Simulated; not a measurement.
A first try at a breakdown of dispersion, smearing and cutoff terms of NbTeN, space group P4/nmm, using the Python package of the program (0.2.0).

Script `run_terms.py`:
```python
import dft
from ase import Atoms

atoms = Atoms(
    ['Nb', 'Nb', 'Te', 'Te', 'N', 'N'],
    scaled_positions=[
        (0.5, 0.0, 0.114375),
        (0.0, 0.5, 0.885625),
        (0.5, 0.0, 0.698627),
        (0.0, 0.5, 0.301373),
        (0.5, 0.5, 0.0),
        (0.0, 0.0, 0.0),
    ],
    cell=[
        (3.584273, 0.0, 0.0),
        (0.0, 3.584273, 0.0),
        (0.0, 0.0, 9.546104),
    ],
    pbc=True,
)
system = dft.Crystal.from_ase(atoms)

setup = system.calculation().kpoints(6, 6, 2).occupations('fixed')
with_term = setup.functional('pbe', dispersion='d3bjatm').basis(420).cutoff_correction(670).run(threads=1).report
without = setup.functional('pbe').basis(420).run(threads=1).report
finer = setup.functional('pbe').basis(670).run(threads=1).report
removed = dft.free_energy_without(with_term, dft.EnergyTerm.DISPERSION)
print(f'dispersion term            {with_term["components"]["e_disp"]:.5f} eV')
print(f'F less dispersion          {removed:.5f} eV, run without it {without["free_energy_ev"]:.5f} eV')
print(f'F less smearing term       {dft.free_energy_without(without, dft.EnergyTerm.SMEARING):.5f} eV')
print(f'estimated gain to 670 eV   {with_term["cutoff_correction"]["energy_ev"]:.5f} eV, found {finer["free_energy_ev"] - without["free_energy_ev"]:.5f} eV')
```

```console
$ python run_terms.py
RunWarning: iter 1: σ=0 fill of 34 bands saw a band overlap (occupied 11.3988 eV > unoccupied 11.0830 eV) — on an unconverged iterate often a transient of an unconverged empty band; one that stands at the close is told there (band_overlap_at_count); if the run fails to converge, the spectrum is likely genuinely metallic at σ=0 — use a smearing of finite width or the tetrahedron method (which not every kind of run takes: see the entry of scf.occupations.method in the input reference), with at [...]
RunWarning: the bands overlap at the fill by count (34 filled at each k-point of a channel): the highest filled level, 11.406562 eV at k-index 1, stands 0.3963 eV over the lowest empty one, 11.010224 eV at k-index 15, so that a fill of the lowest levels lies lower and no gap is reported. A metal, or a carrier in a host's bands, wants a smearing of finite width or the tetrahedron method (`scf.occupations.method`). A defect's level that its images broaden is meant whole, and this fill is then the [...]
dispersion term            -2.26857 eV
F less dispersion          -23835.82251 eV, run without it -23835.82251 eV
F less smearing term       -23835.82251 eV
estimated gain to 670 eV   -0.01291 eV, found -0.01301 eV
```
(Warnings from the package without file and line, shortened, repeats left out.)

The script ran to its end, but the result can't be trusted. Why?

The fault: fixed occupations, though the bands overlap at this level of theory. The change:

```diff
--- before
+++ after
@@ -22,3 +22,7 @@
 
-setup = system.calculation().kpoints(6, 6, 2).occupations('fixed')
+setup = (
+    system.calculation()
+    .kpoints(6, 6, 2)
+    .occupations('fermi_dirac', width=0.1)
+)
 with_term = setup.functional('pbe', dispersion='d3bjatm').basis(420).cutoff_correction(670).run(threads=1).report
```

With that change:

```console
$ python run_terms.py
dispersion term            -2.26857 eV
F less dispersion          -23835.96214 eV, run without it -23835.96214 eV
F less smearing term       -23835.85170 eV
estimated gain to 670 eV   -0.01291 eV, found -0.01301 eV
```

Absolute energies stand on the zero of these potentials, so only differences at equal settings mean something. A total without «per atom» is that of the whole cell that was run. The run is spin-unpolarised. Dispersion corrections can be off by several per cent in the lattices of metals, and by several GPa in the pressure at a fixed cell. The mesh is modest for a metal, so energies can be off by several to tens of meV an atom and pressures by half a GPa or more; differences at equal mesh fare better. The structure comes from a database of computed cells and needn't be a stable or known phase. Run time: 16 s on 1 thread of Arm Neoverse V2 (shared host), peak memory 0.58 GiB.
